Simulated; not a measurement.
# ZnS: energy landscapes

Aim: for ZnS, break the symmetry and see whether a relaxation comes back.

The COD entry's cell or inner coordinates are ideal or old and differ from later refinements, so a difference from it is no clean test against experiment.

Program: an electronic-structure code. Level of theory: DFT r2SCAN, scalar-relativistic, plane waves, PAW. These are calculated values, not measurements.

1 further run of the same task is left out (set aside as unsound or not needed).

## (1) Starting point

It takes space group P6_3mc (No. 186, hexagonal). The conventional cell has a = 3.809 Å, b = 3.809 Å, c = 18.688 Å, α = 90.00°, β = 90.00°, γ = 120.00°. Around Zn (site symmetry 3m) lie 4 S at 2.33 to 2.34 Å. Zn (site symmetry 3m) has 4 S at 2.33 Å in its first shell of neighbours. Around S (site symmetry 3m) lie 4 Zn at 2.33 to 2.34 Å. S (site symmetry 3m) has 4 Zn at 2.33 Å in its first shell of neighbours.

Structure file:

```
CELL_PARAMETERS angstrom
3.80950 0.00000 0.00000
-1.90475 3.29912 0.00000
0.00000 0.00000 18.68847
ATOMIC_POSITIONS crystal
Zn 0.00000 0.00000 0.00003
Zn 0.00000 0.00000 0.50003
Zn 0.33333 0.66667 0.16681
Zn 0.66667 0.33333 0.66681
Zn 0.66667 0.33333 0.33326
Zn 0.33333 0.66667 0.83326
S 0.00000 0.00000 0.12511
S 0.00000 0.00000 0.62511
S 0.33333 0.66667 0.29165
S 0.66667 0.33333 0.79165
S 0.66667 0.33333 0.45813
S 0.33333 0.66667 0.95813
```

It is the result of an earlier relaxation at this level (volume 19.57 Å³/atom; gap on the mesh: 2.73 eV).

## (2) Zero of the scan

Contents of input.yaml:

```yaml
crystal:
  lattice:
    - [3.8094952633, 0.0, 0.0]
    - [-1.9047476316, 3.2991196736, 0.0]
    - [0.0, 0.0, 18.6884696786]
  atoms:
    - { symbol: Zn, position: [0.0, 0.0, 3.03318e-05] }
    - { symbol: Zn, position: [0.0, 0.0, 0.5000303318] }
    - { symbol: Zn, position: [0.3333333333, 0.6666666667, 0.166807794] }
    - { symbol: Zn, position: [0.6666666667, 0.3333333333, 0.666807794] }
    - { symbol: Zn, position: [0.6666666667, 0.3333333333, 0.3332640925] }
    - { symbol: Zn, position: [0.3333333333, 0.6666666667, 0.8332640925] }
    - { symbol: S, position: [0.0, 0.0, 0.1251143106] }
    - { symbol: S, position: [0.0, 0.0, 0.6251143106] }
    - { symbol: S, position: [0.3333333333, 0.6666666667, 0.2916509294] }
    - { symbol: S, position: [0.6666666667, 0.3333333333, 0.7916509294] }
    - { symbol: S, position: [0.6666666667, 0.3333333333, 0.4581325417] }
    - { symbol: S, position: [0.3333333333, 0.6666666667, 0.9581325417] }
basis:
  ecutwfc: 500
kpoints:
  mp_grid: { grid: [6, 6, 2] }
hamiltonian:
  xc: r2scan
scf:
  occupations: { method: gaussian, width: 0.05 }
output:
  forces: true
  stress: true
  eigenvalues: true
```

Run with:

```sh
$ dft run input.yaml --threads 2 --pin off --max-ram 5120MiB --backend cpu --events-out ev --progress --plain --runs-dir out
```

Output, cut to the lines that bear on the results:

```text
Warning: RAYON_NUM_THREADS=2 ignored (pool sized by the plan → 2); use --threads N
[...]
Pseudopotentials: kind: paw
Pseudopotential: Zn, paw, valence charge 12, recommended cutoff 500 eV (meta_gga), Zn.paw
Pseudopotential: S, paw, valence charge 6, recommended cutoff 500 eV (meta_gga), S.paw
Functional definition: r2SCAN
[...]
Crystal: 12 atoms, lattice volume = 234.876 Å³
Basis set: ecut = 500 eV, 5895 PW (Γ), exchange–correlation on 120×120×576 points (64 copies of the dense FFT grid, shifted against one another)
Bands: 66, of which v1, the nominal top of the filled ones, is band 54 counted from 1 (53 counted from 0)
Symmetry: 12 space group operations
[...]
E sigma→0 (E₀):  -25400.686029 eV
Fermi energy:    6.982628 eV
[...]
--- Forces (eV/Å), atoms counted from 1 ---
  atom   1  Zn     0.00000000     0.00000000     0.00034674
  atom   2  Zn    -0.00000000    -0.00000000     0.00034674
  atom   3  Zn    -0.00000000    -0.00000000     0.00174966
  atom   4  Zn     0.00000000     0.00000000     0.00174966
  atom   5  Zn    -0.00000000    -0.00000000     0.00174450
  atom   6  Zn     0.00000000     0.00000000     0.00174450
  atom   7  S      0.00000000     0.00000000    -0.00126533
  atom   8  S     -0.00000000    -0.00000000    -0.00126533
[...]
--- Stress (GPa, compression-positive) ---
        0.002486       0.000000       0.000000
        0.000000       0.002486      -0.000000
        0.000000      -0.000000      -0.005357
  P = ⅓ Tr σ = -0.0001 GPa (-0.001 kbar)
--- Band table (eV; the first three rows and the last of 14) ---
[...]
```

It took 16 s on 2 threads of Intel Xeon Platinum 8375C at 2.90GHz (Ice Lake), shared host; peak memory 1 GiB.

Reference values: F = -25400.6860 eV; pressure 0.00 GPa; largest force 0.002 eV/Å; gap on the mesh 2.73 eV.

## (3) Breaking the symmetry

All atoms moved at random, sigma 0.25 Å a component, cell strained at random, sigma 0.01. Displacements in the unstrained cell, with the mean shift removed:

| atom | ux (Å) | uy (Å) | uz (Å) |
| --- | --- | --- | --- |
| Zn1 | 0.139 | -0.196 | 0.103 |
| Zn2 | -0.005 | 0.027 | -0.113 |
| Zn3 | -0.086 | 0.509 | 0.244 |
| Zn4 | -0.259 | 0.059 | -0.245 |
| Zn5 | 0.005 | -0.027 | -0.331 |
| Zn6 | -0.174 | -0.545 | -0.283 |
| S7 | -0.340 | 0.032 | 0.228 |
| S8 | 0.264 | -0.210 | 0.328 |
| S9 | 0.382 | 0.012 | 0.177 |
| S10 | 0.124 | 0.005 | -0.043 |
| S11 | -0.020 | 0.227 | 0.060 |
| S12 | -0.029 | 0.106 | -0.124 |

Strain (xx, yy, zz, yz, xz, xy; engineering shear): (-0.0056, 0.0076, -0.0244, 0.0060, 0.0179, 0.0036).

## (4) Single point of the disturbed structure

Contents of input.yaml:

```yaml
crystal:
  lattice:
    - [3.7881963676, 0.0067634882, 0.0341049054]
    - [-1.8882408311, 3.3209762457, -0.0070848034]
    - [0.1673104823, 0.056463581, 18.2323158992]
  atoms:
    - { symbol: Zn, position: [0.0068014172, -0.0593840327, 0.0055565216] }
    - { symbol: Zn, position: [0.002861887, 0.008202496, 0.4940075697] }
    - { symbol: Zn, position: [0.3877773932, 0.8208575182, 0.1798635463] }
    - { symbol: Zn, position: [0.607538329, 0.351221282, 0.6536716587] }
    - { symbol: Zn, position: [0.6638044698, 0.3251205744, 0.3155348314] }
    - { symbol: Zn, position: [0.2050847986, 0.5015684559, 0.8181125403] }
    - { symbol: S, position: [-0.0843598384, 0.0096982825, 0.1372928946] }
    - { symbol: S, position: [0.0373852108, -0.063637759, 0.6426757962] }
    - { symbol: S, position: [0.4354885165, 0.6704142269, 0.3011034017] }
    - { symbol: S, position: [0.6998815742, 0.3348524456, 0.7893670768] }
    - { symbol: S, position: [0.6959798232, 0.4022146493, 0.4613183724] }
    - { symbol: S, position: [0.3417564189, 0.6988718609, 0.9514957901] }
basis:
  ecutwfc: 500
kpoints:
  mp_grid: { grid: [6, 6, 2] }
hamiltonian:
  xc: r2scan
scf:
  occupations: { method: gaussian, width: 0.05 }
output:
  forces: true
  stress: true
  eigenvalues: true
```

Run with:

```sh
$ dft run input.yaml --threads 2 --pin off --max-ram 5120MiB --backend cpu --events-out ev --progress --plain --runs-dir out
```

Output, cut to the lines that bear on the results:

```text
Warning: RAYON_NUM_THREADS=2 ignored (pool sized by the plan → 2); use --threads N
[...]
[... 4 set-up lines as earlier in the session ...]
[...]
Crystal: 12 atoms, lattice volume = 229.584 Å³
[...]
  atom   5  Zn     4.92460376    -2.39992389     2.15181698
  atom   6  Zn    10.16170800     4.16291548     4.04125758
  atom   7  S      6.06968134     2.47374405    -2.69635632
  atom   8  S     -2.92121741     0.53631461    -2.78329649
[...]
--- Stress (GPa, compression-positive) ---
       23.030101       6.117098       0.661923
        6.117098      12.917542       0.231633
        0.661923       0.231633       3.198300
  P = ⅓ Tr σ = 13.0486 GPa (130.486 kbar)
--- Band table (eV; the first three rows and the last of 40) ---
[...]
```

Wall time 48 s (2 threads of Intel Xeon Platinum 8375C at 2.90GHz (Ice Lake), shared host); peak memory 1.2 GiB.

[end of part 1 of 3]
